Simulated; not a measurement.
# ScAg2: one candidate structure

Aim: relax ScAg2 from this start, structure listed in a database for this formula (I4/mmm, No. 139), and see where it ends.

Program: an electronic-structure code. Level of theory: DFT PBE, scalar-relativistic, plane waves, PAW. These are calculated values, not measurements.

### 1 The starting structure

It takes space group I4/mmm (No. 139, tetragonal). The conventional cell has a = 3.538 Å, b = 3.538 Å, c = 8.926 Å, α = 90.00°, β = 90.00°, γ = 90.00°. Around Sc (site symmetry 4/mmm) lie 10 Ag at 2.91 to 2.98 Å. Ag (site symmetry 4mm) has 5 Sc at 2.91 to 2.98 Å and 5 Ag at 2.91 to 2.98 Å as nearest neighbours.

Coordinates:

```xyz
3
Lattice="-1.7691 1.7691 4.4632 1.7691 -1.7691 4.4632 1.7691 1.7691 -4.4632" Properties=species:S:1:pos:R:3 pbc="T T T"
Sc    0.0000    0.0000    0.0000
Ag    0.0000    0.0000    5.9507
Ag    0.0000    0.0000    2.9757
```

### 2 Probe: one point at the start

input.yaml

```yaml
crystal:
  lattice:
    - [-1.7691292026, 1.7691292026, 4.4632091491]
    - [1.7691292026, -1.7691292026, 4.4632091491]
    - [1.7691292026, 1.7691292026, -4.4632091491]
  atoms:
    - { symbol: Sc, position: [0.0, 0.0, 0.0] }
    - { symbol: Ag, position: [0.66664281, 0.66664281, 0.0] }
    - { symbol: Ag, position: [0.33335719, 0.33335719, 0.0] }
basis:
  ecutwfc: 420
kpoints:
  mp_grid: { grid: [8, 8, 8] }
hamiltonian:
  xc: pbe
scf:
  occupations: { method: gaussian, width: 0.1 }
  lower_state_search: "off"
output:
  forces: true
  stress: true
  eigenvalues: true
```

The run is started by

```console
$ dft run input.yaml --threads 1 --pin off --max-ram 2560MiB --backend cpu --events-out ev --progress --plain --runs-dir out
```

Standard output:

```text
Warning: RAYON_NUM_THREADS=1 ignored (pool sized by the plan → 1); use --threads N
basis.fft_grid_basis auto: the FFT boxes are laid along the combinations [[1, 0, 1], [0, 1, 1], [0, 0, 1]] of the cell's own vectors, 3.538, 3.538 and 5.117 Å long. The dense box has 24×24×36 points. Along the cell's own vectors, as sized, it would have 36×36×36, 2.25 times as many. Of the 16 symmetry operations that the crystal satisfies within crystal.symmetry.tolerance (time reversal apart; of a slab, those that keep its plane) the dense box along the cell's own vectors carries 16, and the one as laid loses 12 of those. basis.fft_grid_basis: typed keeps the cell's own vectors: state it where this run's energies or levels are differenced outside the engine with another run's, or held beside a run that keeps those vectors.
Engine: dft, x86_64-unknown-linux-gnu
Pseudopotentials: kind: paw
Pseudopotential: Sc, paw, valence charge 11, recommended cutoff 420 eV (normal), Sc.paw
Pseudopotential: Ag, paw, valence charge 19, recommended cutoff 420 eV (normal), Ag.paw
Functional definition: PBE
  parameter kappa = 0.804
  parameter beta = 0.06672455060314922
  exchange = pbe_x(kappa = kappa, mu = beta*pi^2/3)
  correlation = pbe_c(beta = beta)
Crystal: 3 atoms, lattice volume = 55.876 Å³
Basis set: ecut = 420 eV, 1087 PW (Γ), FFT grids on a1+a3, a2+a3, a3, exchange–correlation on 48×48×72 points (8 copies of the dense FFT grid, shifted against one another)
Bands: 30, of which v1, the nominal top of the filled ones, is band 25 counted from 1 (24 counted from 0)
Symmetry: 16 space group operations
Space group: I4/mmm (ITA 139), of the structure as read, at distance tolerance 3.8e-5 Å
k-points: 59 of 512
Non-local potential: Sc, projectors of the file, l = 0: 3, l = 1: 2, l = 2: 3, l = 3: 1
Non-local potential: Ag, projectors of the file, l = 0: 3, l = 1: 2, l = 2: 2, l = 3: 1
PAW form: soft (Blöchl's): semilocal exchange-correlation on the pseudo side does not see the compensation charge
PAW one-centre angular grid: Sc, 590 points (default); XC on 64 Gauss nodes
PAW one-centre angular grid: Ag, 590 points (default); XC on 64 Gauss nodes
Initial density: superposition of atomic densities (neutral atoms: chi_scale 0, normalization atom), corrected by the library's trained network
Initial wavefunctions: pseudopotential atomic-orbital guess
Functional: x = pbe(κ = 0.804, μ = 0.2195149727645171), c = pbe(β = 0.06672455060314922)
SCF iter   1: F=—  HF=-17317.864145 eV  |F-HF|=—  |Δ(HF+E_count)|=         —  Δρ=2.32e-3  dr2=3.62e-3  ethr=1.77e-3  ⟨swp⟩=4.1  Hψ=5641  notcnv=0
preconditioner: auto → Kerker (q_TF=auto, 2.669 Å⁻¹)  [metal: Δε(μ)=0.022 eV  Ē_g=6.603 eV  σ=0.100 eV  W_gap=0.12  n_scr=14 (ndim 8)  ℏωp=24.8 eV  f_vac=0.000  D(μ)=1.27/eV (n_scr^D=10)]
SCF iter   2: F=—  HF=-17317.864336 eV  |F-HF|=—  |Δ(HF+E_count)|=   1.91e-4  Δρ=1.18e-3  dr2=8.05e-4  ethr=7.39e-6  ⟨swp⟩=2.6  Hψ=2928  notcnv=0
SCF iter   3: F=—  HF=-17317.864250 eV  |F-HF|=—  |Δ(HF+E_count)|=   8.60e-5  Δρ=3.15e-4  dr2=5.60e-5  ethr=1.64e-6  ⟨swp⟩=2.5  Hψ=2418  notcnv=0
SCF iter   4: F=—  HF=-17317.864243 eV  |F-HF|=—  |Δ(HF+E_count)|=   6.55e-6  Δρ=1.05e-4  dr2=6.91e-6  ethr=1.14e-7  ⟨swp⟩=2.1  Hψ=2398  notcnv=0
SCF iter   5: F=—  HF=-17317.864242 eV  |F-HF|=—  |Δ(HF+E_count)|=   1.23e-6  Δρ=3.82e-5  dr2=9.92e-7  ethr=1.41e-8  ⟨swp⟩=2.0  Hψ=2477  notcnv=0
SCF iter   6: F=-17317.864242 eV  HF=-17317.864242 eV  |F-HF|=2.59e-8  |Δ(HF+E_count)|=   1.81e-7  Δρ=9.32e-6  dr2=6.39e-8  ethr=2.04e-10  ⟨swp⟩=5.6  Hψ=6749  notcnv=0
SCF 1 converged in 6 iterations: F = -17317.864242 eV  dr2 = 6.39e-8
SCF converged after 6 iterations
Free energy (F): -17317.864242 eV
Harris-Foulkes:  -17317.864242 eV  (|F-HF|=2.59e-8)
Internal energy: -17317.857847 eV  (E = F + TS)
E sigma→0 (E₀):  -17317.861044 eV
Entropy (-TS):   -0.006395 eV (-2.132 meV/atom)
Fermi energy:    15.022772 eV
--- Per-component energies (eV) ---
  E_band       = -685.401810
  E_kinetic    = 1315.228958
  E_local      = -5692.719429  (includes V_loc(G=0)·N_el)
  E_nonlocal   = 237.680884
  E_hartree    = 2494.789843
  E_xc         = -476.104779
  E_vxc        = -601.699495  (∫ρ·V_xc dr)
  E_paw        = -8755.750966  (= ΣΔE_a)
  E_vpaw       = -933.471221  (= ΣTr[D̂ρ^β])
  E_aug_tail   = 0.000645  (compensation charges beyond the density's cutoff)
  E_ewald      = -6440.983001
  E_smearing   = -0.006395  (= −TS)
  E_closure    = -0.000000  (closes the sum)
  Σ components = -17317.864242   (vs F -17317.864242, Δ=0.00e0)
--- Forces (eV/Å), atoms counted from 1 ---
  atom   1  Sc     0.00000000     0.00000000     0.00000000
  atom   2  Ag     0.00000000     0.00000000    -0.01819177
  atom   3  Ag    -0.00000000     0.00000000     0.01819177
  max |Σ_I F_I| component: 3.47e-18 eV/Å
--- Stress (GPa, compression-positive) ---
        2.068160      -0.000000       0.000000
       -0.000000       2.068160      -0.000000
        0.000000      -0.000000       1.641410
  P = ⅓ Tr σ = 1.9259 GPa (19.259 kbar)
--- Band table (eV; the first three rows and the last of 59) ---
  k-point 0: bands = ["-77.4375", "-77.4256", "-40.9297", "-40.8979", "-40.8979", "-40.8698", "-40.8522", "-40.8522", "-34.9122", "-13.5384", "-13.4870", "-13.4870", "7.8624", "9.2842", "9.6612", "9.8144", "10.0106", "10.2401", "10.2401", "10.2592", "10.4296", "10.4296", "11.1223", "14.2228", "15.7318", "16.3797", "16.3797", "17.5612", "17.7764", "20.5732"]
  k-point 1: bands = ["-77.4367", "-77.4263", "-40.9298", "-40.8997", "-40.8974", "-40.8653", "-40.8588", "-40.8521", "-34.9099", "-13.5354", "-13.5010", "-13.4998", "8.2803", "9.3895", "9.6486", "9.7144", "9.9936", "10.0642", "10.1898", "10.2427", "10.4353", "10.6704", "11.1083", "14.5001", "15.8554", "16.1212", "16.1612", "17.3480", "18.5818", "20.6286"]
  k-point 2: bands = ["-77.4347", "-77.4279", "-40.9289", "-40.9041", "-40.8936", "-40.8756", "-40.8567", "-40.8519", "-34.9048", "-13.5328", "-13.5307", "-13.5288", "9.0033", "9.4747", "9.6429", "9.7432", "9.9527", "10.1022", "10.1081", "10.3117", "10.6750", "10.8643", "11.2125", "14.8907", "15.4816", "16.0229", "16.2968", "16.7240", "19.1773", "20.9638"]
  k-point 58: bands = ["-77.4356", "-77.4274", "-40.9005", "-40.9005", "-40.9005", "-40.8996", "-40.8495", "-40.8495", "-34.9111", "-13.5436", "-13.4863", "-13.4863", "8.9922", "8.9981", "9.3024", "9.8783", "9.8783", "9.9530", "10.3300", "10.6150", "10.7991", "10.7991", "10.9472", "11.6210", "15.7451", "17.1458", "17.1807", "17.1807", "17.5830", "20.1669"]
```

Wall time 2.1 s (1 thread of Intel Xeon 6975P-C (Granite Rapids), shared host); peak memory 0.41 GiB.

From the probe: pressure 1.9 GPa, largest force 0.02 eV/Å, gap on this mesh none (metal). By this gap the next run takes a mesh of 18×18×18.

(Part 1 of 2 ends here.)
